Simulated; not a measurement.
# RbGe6: a closer look at a trial structure, part 3 of 4

This session takes a relaxed cell of RbGe6 and sets out to see whether it has a gap, which orbitals make up the states near it and how charge is shared, tighten the relaxation, test it by its phonons and get its elastic tensor.

DFT PBE, scalar-relativistic, plane waves, PAW. The steps go on from the part before.

**5. Changed: mp_grid.grid [3, 3, 3], n_extra_bands 16**

File input.yaml:

```yaml
crystal:
  lattice:
    - [-3.5988839167, 3.5988839167, 3.5988839167]
    - [3.5988839167, -3.5988839167, 3.5988839167]
    - [3.5988839167, 3.5988839167, -3.5988839167]
  atoms:
    - { symbol: Rb, position: [0.0, 0.0, 0.0] }
    - { symbol: Ge, position: [0.5, 0.75, 0.25] }
    - { symbol: Ge, position: [0.75, 0.25, 0.5] }
    - { symbol: Ge, position: [0.75, 0.5, 0.25] }
    - { symbol: Ge, position: [0.5, 0.25, 0.75] }
    - { symbol: Ge, position: [0.25, 0.75, 0.5] }
    - { symbol: Ge, position: [0.25, 0.5, 0.75] }
basis:
  ecutwfc: 420
kpoints:
  mp_grid: { grid: [3, 3, 3] }
hamiltonian:
  xc: pbe
scf:
  occupations: { method: fermi_dirac, width: 0.15 }
  n_extra_bands: 16
output:
  forces: true
  eigenvalues: true
  stress: true
relax:
  adjacent_minimum: "off"
  f_tol: 0.001
  max_steps: 60
  cell: { stress_tol: 0.01 }
```

On the command line:

```sh
$ dft run input.yaml --threads 1 --pin off --max-ram 2048MiB --backend cpu --events-out ev --progress --plain --runs-dir out
```

The log of the run:

```text
Warning: RAYON_NUM_THREADS=1 ignored (pool sized by the plan → 1); use --threads N
The last accepted step is kept in <dir> (removed where the run ends without a failure and the disk answers)
scf.n_extra_bands = 16 over 47 filled bands (N_el = 93.0): the run solves 63 bands
Engine: dft, aarch64-unknown-linux-gnu
Pseudopotentials: kind: paw
Pseudopotential: Rb, paw, valence charge 9, recommended cutoff 420 eV (normal), Rb.paw
Pseudopotential: Ge, paw, valence charge 14, recommended cutoff 420 eV (normal), Ge.paw
Functional definition: PBE
  parameter kappa = 0.804
  parameter beta = 0.06672455060314922
  exchange = pbe_x(kappa = kappa, mu = beta*pi^2/3)
  correlation = pbe_c(beta = beta)
Crystal: 7 atoms, lattice volume = 186.450 Å³
Basis set: ecut = 420 eV, 3589 PW (Γ), exchange–correlation on 90×90×90 points (8 copies of the dense FFT grid, shifted against one another)
Bands: 63, of which v1, the nominal top of the filled ones, is band 47 counted from 1 (46 counted from 0)
Symmetry: 48 space group operations
Space group: Im-3m (ITA 229), of the structure as read, at distance tolerance 5.7e-5 Å
k-points: 4 of 27
Non-local potential: Rb, projectors of the file, l = 0: 3, l = 1: 2, l = 2: 2
Non-local potential: Ge, projectors of the file, l = 0: 2, l = 1: 2, l = 2: 3, l = 3: 1
PAW form: soft (Blöchl's): semilocal exchange-correlation on the pseudo side does not see the compensation charge
PAW one-centre angular grid: Rb, 110 points (default); XC on 64 Gauss nodes
PAW one-centre angular grid: Ge, 590 points (default); XC on 64 Gauss nodes
Initial density: superposition of atomic densities (neutral atoms: chi_scale 0, normalization atom), corrected by the library's trained network
Initial wavefunctions: pseudopotential atomic-orbital guess
Functional: x = pbe(κ = 0.804, μ = 0.2195149727645171), c = pbe(β = 0.06672455060314922)
SCF iter   1: F=—  HF=-29037.495940 eV  |F-HF|=—  |Δ(HF+E_count)|=         —  Δρ=1.70e-3  dr2=6.23e-3  ethr=1.77e-3  ⟨swp⟩=5.5  Hψ=962  notcnv=0
preconditioner: auto → LDOS  [insulator: Δε(μ)=0.798 eV  Ē_g=22.760 eV  σ=0.150 eV  W_gap=0.52  n_scr=42 (ndim 8)  ℏωp=25.9 eV  f_vac=0.047  D(μ)=2.34/eV (n_scr^D=12)  ε∞_Penn≈2.3  β→1.0]
SCF iter   2: F=—  HF=-29037.493205 eV  |F-HF|=—  |Δ(HF+E_count)|=   2.73e-3  Δρ=5.86e-4  dr2=6.20e-4  ethr=6.70e-6  ⟨swp⟩=2.2  Hψ=433  notcnv=0
SCF iter   3: F=—  HF=-29037.493339 eV  |F-HF|=—  |Δ(HF+E_count)|=   1.34e-4  Δρ=4.11e-4  dr2=1.73e-4  ethr=6.66e-7  ⟨swp⟩=2.0  Hψ=433  notcnv=0
SCF iter   4: F=—  HF=-29037.493109 eV  |F-HF|=—  |Δ(HF+E_count)|=   2.30e-4  Δρ=8.52e-5  dr2=1.82e-5  ethr=1.86e-7  ⟨swp⟩=2.0  Hψ=427  notcnv=0
SCF iter   5: F=—  HF=-29037.493175 eV  |F-HF|=—  |Δ(HF+E_count)|=   6.59e-5  Δρ=1.81e-5  dr2=8.89e-7  ethr=1.95e-8  ⟨swp⟩=2.2  Hψ=429  notcnv=0
SCF iter   6: F=-29037.493176 eV  HF=-29037.493176 eV  |F-HF|=1.46e-8  |Δ(HF+E_count)|=   6.49e-7  Δρ=3.16e-6  dr2=2.11e-8  ethr=1.08e-10  ⟨swp⟩=9.2  Hψ=1202  notcnv=0
SCF 1 converged in 6 iterations: F = -29037.493176 eV  dr2 = 2.11e-8
relax step   1: F+E_penalty+E_count = -29037.49317560 eV  Δ(F+E_penalty+E_count) = +0.000e0 eV  max|allowed force component| = 4.626e-17 eV/Å  Δτ_max = 0.0000 Å  P = -0.058 GPa  Ω = 186.450 Å³  (6 SCF iters, dr2 threshold 1.00e-7 eV, accepted)
Crystal: 7 atoms, lattice volume = 186.260 Å³
Initial density: handed on by an earlier stage of this run
Initial wavefunctions: those handed on with the density
iter 1 solved again at ethr=1.73e-9 eV; its pass at ethr=3.10e-3 eV (dr2=1.61e-6 eV) is discarded
SCF iter   1: F=—  HF=-29037.493235 eV  |F-HF|=—  |Δ(HF+E_count)|=         —  Δρ=3.28e-5  dr2=1.60e-6  ethr=1.73e-9  ⟨swp⟩=3.0  Hψ=1045  notcnv=0
preconditioner: auto → LDOS  [insulator: Δε(μ)=0.809 eV  Ē_g=22.778 eV  σ=0.150 eV  W_gap=0.52  n_scr=42 (ndim 8)  ℏωp=26.0 eV  f_vac=0.045  D(μ)=2.34/eV (n_scr^D=12)  ε∞_Penn≈2.3  β→1.0]
SCF iter   2: F=—  HF=-29037.493243 eV  |F-HF|=—  |Δ(HF+E_count)|=   7.83e-6  Δρ=7.60e-6  dr2=8.75e-8  ethr=1.72e-9  ⟨swp⟩=2.8  Hψ=448  notcnv=0
SCF iter   3: F=—  HF=-29037.493243 eV  |F-HF|=—  |Δ(HF+E_count)|=   1.15e-8  Δρ=5.26e-6  dr2=2.71e-8  ethr=8.95e-12  ⟨swp⟩=6.8  Hψ=981  notcnv=0
SCF iter   4: F=-29037.493243 eV  HF=-29037.493243 eV  |F-HF|=1.73e-9  |Δ(HF+E_count)|=   4.08e-8  Δρ=9.98e-7  dr2=2.17e-9  ethr=8.95e-12  ⟨swp⟩=2.0  Hψ=888  notcnv=0
SCF 2 converged in 4 iterations: F = -29037.493243 eV  dr2 = 2.17e-9
relax step   2: F+E_penalty+E_count = -29037.49324324 eV  Δ(F+E_penalty+E_count) = -6.764e-5 eV  max|allowed force component| = 4.205e-17 eV/Å  Δτ_max = 0.0000 Å  P = -0.015 GPa  Ω = 186.260 Å³  energy of the carried Pulay correction = +2.460e-5 eV  (4 SCF iters, dr2 threshold 8.32e-9 eV, accepted)
Crystal: 7 atoms, lattice volume = 186.196 Å³
iter 1 solved again at ethr=2.29e-10 eV; its pass at ethr=3.10e-3 eV (dr2=2.13e-7 eV) is discarded
SCF iter   1: F=—  HF=-29037.493247 eV  |F-HF|=—  |Δ(HF+E_count)|=         —  Δρ=1.11e-5  dr2=2.07e-7  ethr=2.29e-10  ⟨swp⟩=3.0  Hψ=1033  notcnv=0
preconditioner: auto → LDOS  [insulator: Δε(μ)=0.809 eV  Ē_g=22.779 eV  σ=0.150 eV  W_gap=0.52  n_scr=42 (ndim 8)  ℏωp=26.0 eV  f_vac=0.045  D(μ)=2.34/eV (n_scr^D=12)  ε∞_Penn≈2.3  β→1.0]
SCF iter   2: F=—  HF=-29037.493254 eV  |F-HF|=—  |Δ(HF+E_count)|=   7.67e-6  Δρ=2.94e-6  dr2=1.42e-8  ethr=2.22e-10  ⟨swp⟩=2.0  Hψ=434  notcnv=0
SCF iter   3: F=—  HF=-29037.493254 eV  |F-HF|=—  |Δ(HF+E_count)|=  6.37e-10  Δρ=1.96e-6  dr2=3.89e-9  ethr=1.53e-11  ⟨swp⟩=2.0  Hψ=436  notcnv=0
SCF iter   4: F=-29037.493254 eV  HF=-29037.493254 eV  |F-HF|=2.69e-10  |Δ(HF+E_count)|=   5.33e-9  Δρ=4.39e-7  dr2=4.31e-10  ethr=1.00e-12  ⟨swp⟩=2.8  Hψ=892  notcnv=0
SCF 3 converged in 4 iterations: F = -29037.493254 eV  dr2 = 4.31e-10
relax step   3: F+E_penalty+E_count = -29037.49325446 eV  Δ(F+E_penalty+E_count) = -1.122e-5 eV  max|allowed force component| = 3.684e-17 eV/Å  Δτ_max = 0.0000 Å  P = +0.000 GPa  Ω = 186.196 Å³  energy of the carried Pulay correction = +3.290e-5 eV  (4 SCF iters, dr2 threshold 5.30e-10 eV, accepted)
Initial wavefunctions: pseudopotential atomic-orbital guess (no wavefunctions were taken with the density)
iter 1 solved again at ethr=1.16e-7 eV; its pass at ethr=3.10e-3 eV (dr2=1.08e-4 eV) is discarded
SCF iter   1: F=—  HF=-29037.493193 eV  |F-HF|=—  |Δ(HF+E_count)|=         —  Δρ=1.08e-6  dr2=1.64e-9  ethr=1.16e-7  ⟨swp⟩=3.0  Hψ=1511  notcnv=0
eigensolver tolerance schedule: the retry pair's looser diagonalisation over-reported the residual by 65576.78 of it (diagonalisation noise at an unbounded share of the residual, at the tolerance the schedule requests for it); recorded, not acted on — ethr = c·dr2/N_el stays at c = 1.0e-1
SCF iter   2: F=—  HF=-29037.493254 eV  |F-HF|=—  |Δ(HF+E_count)|=   6.13e-5  Δρ=1.40e-6  dr2=2.25e-9  ethr=1.76e-12  ⟨swp⟩=4.2  Hψ=838  notcnv=0
SCF iter   3: F=—  HF=-29037.493254 eV  |F-HF|=—  |Δ(HF+E_count)|=   1.17e-9  Δρ=5.29e-7  dr2=3.33e-10  ethr=1.76e-12  ⟨swp⟩=2.0  Hψ=424  notcnv=0
SCF iter   4: F=—  HF=-29037.493254 eV  |F-HF|=—  |Δ(HF+E_count)|=  7.28e-12  Δρ=2.79e-7  dr2=8.24e-11  ethr=1.00e-12  ⟨swp⟩=1.8  Hψ=258  notcnv=0
SCF iter   5: F=-29037.493254 eV  HF=-29037.493254 eV  |F-HF|=7.28e-12  |Δ(HF+E_count)|=  5.46e-11  Δρ=1.08e-8  dr2=3.11e-13  ethr=1.00e-12  ⟨swp⟩=6.2  Hψ=1259  notcnv=0
SCF 4 converged in 5 iterations: F = -29037.493254 eV  dr2 = 3.11e-13
relax step   4: F+E_penalty+E_count = -29037.49325446 eV  Δ(F+E_penalty+E_count) = -1.637e-10 eV  max|allowed force component| = 4.527e-17 eV/Å  Δτ_max = 0.0000 Å  P = -0.000 GPa  Ω = 186.196 Å³  stress off target by 3.02e-4 GPa  SCF on the basis re-selected at this cell (its energy is not comparable with the rows above)  (5 SCF iters)
basis re-selected at this cell: Δ(F+E_penalty+E_count) = -1.637e-10 eV, ΔP = -0.000 GPa vs the last step (what re-selecting the basis moved, of the pressure what is left beyond the Pulay correction that the steps carried, after the strain that the cell walked since its last selection, with what the two solves' SCF thresholds leave and, on support functions, any second-order correction that the steps lacked; it is no measure of the basis error at this ecutwfc). This SCF's stress stands 3.02e-4 GPa from its target on what of the cell is left free (relax.cell.stress_tol is 1.00e-2 GPa) and its largest allowed force component is 4.53e-17 eV/Å (relax.f_tol is 1.00e-3 eV/Å): within both
SCF converged after 5 iterations
Free energy (F): -29037.493254 eV
Harris-Foulkes:  -29037.493254 eV  (|F-HF|=7.28e-12)
Internal energy: -29037.325423 eV  (E = F + TS)
E sigma→0 (E₀):  -29037.409339 eV
Entropy (-TS):   -0.167831 eV (-23.976 meV/atom)
Fermi energy:    7.656135 eV
--- Per-component energies (eV) ---
  E_band       = -1046.257047
  E_kinetic    = 857.124826
  E_local      = -16725.485502  (includes V_loc(G=0)·N_el)
  E_nonlocal   = 2678.531596
  E_hartree    = 7285.567106
  E_xc         = -582.611315
  E_vxc        = -522.520622  (∫ρ·V_xc dr)
  E_paw        = -14731.994436  (= ΣΔE_a)
  E_vpaw       = -1905.043251  (= ΣTr[D̂ρ^β])
  E_aug_tail   = 0.001740  (compensation charges beyond the density's cutoff)
  E_ewald      = -7818.459439
  E_smearing   = -0.167831  (= −TS)
  E_closure    = 0.000000  (closes the sum)
  Σ components = -29037.493254   (vs F -29037.493254, Δ=0.00e0)
--- Forces (eV/Å), atoms counted from 1 ---
  atom   1  Rb    -0.00000000     0.00000000    -0.00000000
  atom   2  Ge     0.00000000    -0.00000000    -0.00000000
  atom   3  Ge     0.00000000    -0.00000000     0.00000000
  atom   4  Ge     0.00000000    -0.00000000     0.00000000
  atom   5  Ge     0.00000000     0.00000000     0.00000000
  atom   6  Ge     0.00000000     0.00000000     0.00000000
  atom   7  Ge    -0.00000000    -0.00000000    -0.00000000
  max |Σ_I F_I| component: 3.93e-17 eV/Å
--- Stress (GPa, compression-positive) ---
       -0.000302      -0.000000       0.000000
        0.000000      -0.000302       0.000000
       -0.000000      -0.000000      -0.000302
  P = ⅓ Tr σ = -0.0003 GPa (-0.003 kbar)
--- Band table (eV) ---
  k-point 0: bands = ["-20.4389", "-17.3460", "-17.3460", "-17.3460", "-17.3328", "-17.3142", "-17.3142", "-17.3142", "-17.2579", "-17.2579", "-17.2339", "-17.2339", "-17.2339", "-17.2285", "-17.2285", "-17.1838", "-17.1838", "-17.1838", "-17.1431", "-17.1431", "-17.1360", "-17.1360", "-17.1360", "-17.1333", "-17.1333", "-17.1333", "-17.1209", "-17.0954", "-17.0743", "-17.0743", "-17.0743", "-4.6497", "-4.5524", "-4.5524", "-4.5524", "-0.7737", "-0.7737", "-0.7737", "-0.2783", "-0.2783", "4.4766", "4.4766", "4.4766", "5.2343", "5.2343", "5.2343", "8.3690", "8.3690", "9.4777", "9.4777", "9.4777", "9.8035", "13.0292", "13.0292", "13.0292", "13.1153", "13.1153", "13.1153", "13.2717", "13.2717", "13.3371", "13.3371", "13.3371"]
  k-point 1: bands = ["-20.4388", "-17.3563", "-17.3515", "-17.3308", "-17.3210", "-17.3069", "-17.3003", "-17.2930", "-17.2782", "-17.2633", "-17.2576", "-17.2361", "-17.2330", "-17.2300", "-17.2275", "-17.1970", "-17.1920", "-17.1748", "-17.1674", "-17.1601", "-17.1468", "-17.1438", "-17.1417", "-17.1288", "-17.1197", "-17.1123", "-17.1021", "-17.0956", "-17.0843", "-17.0638", "-17.0563", "-4.7183", "-4.5585", "-4.5566", "-4.0094", "-2.5967", "-1.4112", "-0.9074", "0.8836", "1.6426", "3.8608", "3.9990", "4.4500", "5.4128", "5.4185", "6.1846", "7.6712", "7.9344", "9.6823", "9.8247", "9.9263", "10.2826", "10.5648", "11.3048", "11.6395", "12.3137", "12.9535", "13.6388", "13.7189", "13.7448", "13.9475", "14.4846", "14.5940"]
  k-point 2: bands = ["-20.4387", "-17.3671", "-17.3321", "-17.3321", "-17.3113", "-17.3061", "-17.3061", "-17.2745", "-17.2704", "-17.2704", "-17.2545", "-17.2523", "-17.2523", "-17.2381", "-17.2200", "-17.2200", "-17.1781", "-17.1692", "-17.1633", "-17.1633", "-17.1512", "-17.1512", "-17.1360", "-17.1360", "-17.1261", "-17.1019", "-17.1019", "-17.0847", "-17.0790", "-17.0790", "-17.0438", "-4.6322", "-4.6322", "-4.5603", "-3.3301", "-3.3301", "-2.2668", "0.2960", "0.2960", "2.7856", "3.2174", "3.7362", "5.0398", "5.0398", "5.7335", "5.7335", "8.4317", "8.6862", "8.6862", "9.5557", "9.6965", "9.6965", "11.0447", "11.0447", "11.6807", "12.6243", "13.0698", "13.3232", "13.3232", "13.8779", "13.8779", "14.0297", "14.2863"]
  k-point 3: bands = ["-20.4387", "-17.3428", "-17.3428", "-17.3389", "-17.3168", "-17.2931", "-17.2863", "-17.2863", "-17.2834", "-17.2661", "-17.2661", "-17.2590", "-17.2565", "-17.2473", "-17.2138", "-17.2005", "-17.2005", "-17.1731", "-17.1609", "-17.1592", "-17.1548", "-17.1548", "-17.1462", "-17.1332", "-17.1071", "-17.1071", "-17.1044", "-17.0807", "-17.0637", "-17.0632", "-17.0632", "-4.6438", "-4.5706", "-4.5706", "-3.6877", "-3.0175", "-1.0186", "-1.0186", "-0.7571", "2.8017", "4.1250", "4.7953", "4.7953", "5.0686", "6.8112", "6.8620", "6.8620", "8.3436", "8.3458", "8.3458", "10.5802", "10.5802", "11.0453", "11.5679", "11.6331", "11.8853", "12.0464", "12.8042", "12.8042", "13.0648", "13.5498", "13.6107", "14.3858"]
--- Relaxed structure (3 steps of the walk, 3 accepted, 1 SCFs on fresh bases) ---
  F+E_penalty+E_count = -29037.49325446 eV   max|allowed force component| = 4.527e-17 eV/Å   (the final SCF, on the basis selected at the relaxed cell)
  cell:  # Å, volume = 186.1956 Å³
    - [-3.597243202559346, 3.597243202559346, 3.597243202559346]
    - [3.597243202559346, -3.597243202559346, 3.597243202559346]
    - [3.597243202559346, 3.597243202559346, -3.597243202559346]
  atoms:
    - { symbol: Rb, position: [-1.1357925912229711e-35, 2.450265962572606e-35, 3.907086696362981e-36] }
    - { symbol: Ge, position: [0.5, 0.75, 0.25] }
    - { symbol: Ge, position: [0.75, 0.25, 0.5] }
    - { symbol: Ge, position: [0.75, 0.5, 0.25] }
    - { symbol: Ge, position: [0.5, 0.25, 0.75] }
    - { symbol: Ge, position: [0.25, 0.75, 0.5] }
    - { symbol: Ge, position: [0.25, 0.5, 0.75] }
```

Wall time 14 s (1 thread of Arm Neoverse V1, shared host); peak memory 0.43 GiB.

| run | ending | energy change | pressure (GPa) | gap (eV) | force (eV/Å) | cycles | time |
| --- | --- | --- | --- | --- | --- | --- | --- |
| step 4 | converged | 0 | 0.0 | 0.00 | 0.00 | 19 | 74 s |
| variant | converged | -1.4 meV/atom | 0.0 | 0.00 | 0.00 | 19 | 14 s |

Changing the k-point mesh and band count moves the energy by -1.4 meV/atom, and the final volume goes from 186.84 to 186.20 Å³. The energy is not variational in the mesh, so the sign tells nothing. Of the settings changed, the mesh is the one that moves energies this far. Cost: 14 s against 74 s.

**6. Linear response at Γ**

File input.yaml:

```yaml
crystal:
  lattice:
    - [-3.6013727127, 3.6013727127, 3.6013727127]
    - [3.6013727127, -3.6013727127, 3.6013727127]
    - [3.6013727127, 3.6013727127, -3.6013727127]
  atoms:
    - { symbol: Rb, position: [0.0, 0.0, 0.0] }
    - { symbol: Ge, position: [0.5, 0.75, 0.25] }
    - { symbol: Ge, position: [0.75, 0.25, 0.5] }
    - { symbol: Ge, position: [0.75, 0.5, 0.25] }
    - { symbol: Ge, position: [0.5, 0.25, 0.75] }
    - { symbol: Ge, position: [0.25, 0.75, 0.5] }
    - { symbol: Ge, position: [0.25, 0.5, 0.75] }
basis:
  ecutwfc: 420
kpoints:
  mp_grid: { grid: [8, 8, 8] }
hamiltonian:
  xc: pbe
scf:
  occupations: { method: fermi_dirac, width: 0.15 }
output:
  eigenvalues: true
phonons:
  method: dfpt
  eigenvectors: true
```

On the command line:

```sh
$ dft run input.yaml --threads 1 --pin off --max-ram 2048MiB --backend cpu --events-out ev --progress --plain --runs-dir out
```

The log of the run:

```text
Warning: RAYON_NUM_THREADS=1 ignored (pool sized by the plan → 1); use --threads N
band count auto-derived: 57 (N_el = 93.0; filled up to band 47; 56 by the electrons, moments and atoms)
zone centre: on kpoints.mp_grid the ground state, and the responses unless they are solved on pairs of k-points, stand on 95 of the mesh's 512 k-points, reduced under 4 symmetry operations, with k and −k counted as one. Each operation leaves every solved displacement unchanged or reverses it
[... 9 set-up lines as earlier in the session ...]
Crystal: 7 atoms, lattice volume = 186.838 Å³
Basis set: ecut = 420 eV, 3589 PW (Γ), exchange–correlation on 90×90×90 points (8 copies of the dense FFT grid, shifted against one another)
Bands: 57, of which v1, the nominal top of the filled ones, is band 47 counted from 1 (46 counted from 0)
[... 1 set-up line as earlier in the session ...]
k-points: 95 of 512 (irreducible under 4 space group operations, time reversal used)
[... 8 set-up lines as earlier in the session ...]
SCF iter   1: F=—  HF=-29037.486251 eV  |F-HF|=—  |Δ(HF+E_count)|=         —  Δρ=1.75e-3  dr2=6.35e-3  ethr=1.77e-3  ⟨swp⟩=6.8  Hψ=20264  notcnv=0
preconditioner: auto → LDOS  [metal: Δε(μ)=0.047 eV  Ē_g=21.512 eV  σ=0.150 eV  W_gap=0.08  n_scr=42 (ndim 8)  ℏωp=25.9 eV  f_vac=0.050  D(μ)=2.11/eV (n_scr^D=12)  β→1.0]
SCF iter   2: F=—  HF=-29037.483248 eV  |F-HF|=—  |Δ(HF+E_count)|=   3.00e-3  Δρ=5.17e-4  dr2=4.54e-4  ethr=6.82e-6  ⟨swp⟩=2.0  Hψ=8055  notcnv=0
SCF iter   3: F=—  HF=-29037.483350 eV  |F-HF|=—  |Δ(HF+E_count)|=   1.01e-4  Δρ=2.83e-4  dr2=9.05e-5  ethr=4.88e-7  ⟨swp⟩=2.0  Hψ=9962  notcnv=0
SCF iter   4: F=—  HF=-29037.483253 eV  |F-HF|=—  |Δ(HF+E_count)|=   9.67e-5  Δρ=6.08e-5  dr2=9.37e-6  ethr=9.73e-8  ⟨swp⟩=2.0  Hψ=9769  notcnv=0
SCF iter   5: F=—  HF=-29037.483254 eV  |F-HF|=—  |Δ(HF+E_count)|=   9.13e-7  Δρ=1.70e-5  dr2=8.16e-7  ethr=1.01e-8  ⟨swp⟩=2.0  Hψ=9867  notcnv=0
SCF iter   6: F=—  HF=-29037.483305 eV  |F-HF|=—  |Δ(HF+E_count)|=   5.16e-5  Δρ=3.12e-6  dr2=2.81e-8  ethr=8.77e-10  ⟨swp⟩=2.0  Hψ=7038  notcnv=0
SCF iter   7: F=—  HF=-29037.483305 eV  |F-HF|=—  |Δ(HF+E_count)|=   2.78e-8  Δρ=4.46e-7  dr2=4.22e-10  ethr=3.02e-11  ⟨swp⟩=2.0  Hψ=10029  notcnv=0
SCF iter   8: F=—  HF=-29037.483305 eV  |F-HF|=—  |Δ(HF+E_count)|=  6.51e-10  Δρ=9.76e-8  dr2=1.66e-11  ethr=1.00e-12  ⟨swp⟩=2.0  Hψ=6981  notcnv=0
SCF iter   9: F=-29037.483305 eV  HF=-29037.483305 eV  |F-HF|=1.82e-11  |Δ(HF+E_count)|=  4.73e-11  Δρ=9.84e-9  dr2=1.47e-13  ethr=1.00e-12  ⟨swp⟩=6.6  Hψ=25784  notcnv=0
SCF 1 converged in 9 iterations: F = -29037.483305 eV  dr2 = 1.47e-13
DFPT response loops at Γ: preconditioner auto → Kerker (q_TF=auto, 2.429 Å⁻¹) (partly filled bands, converged f_vac=0.045); β = 1.00, the filter's whole step (`scf.mixing.beta` (0.50) is not read by the response loops under this deck's `scf.mixing.preconditioner`; to damp them name `kerker` or `kerker_dos`, under which they read `scf.mixing.beta`, and type it under 1.00, their step now; both keys bind the ground state too); Broyden in place of MSR1
the run's response loops start from zero, take more passes and end by a threshold: the memory limit or budget leaves too little room for the subspace of the ground state's own states beside the solves, or none could be made (phonons.method)
```

Wall time 12 min (1 thread of Arm Neoverse V1, shared host).

It was stopped at the time limit.

(Part 3 of 4 ends here.)
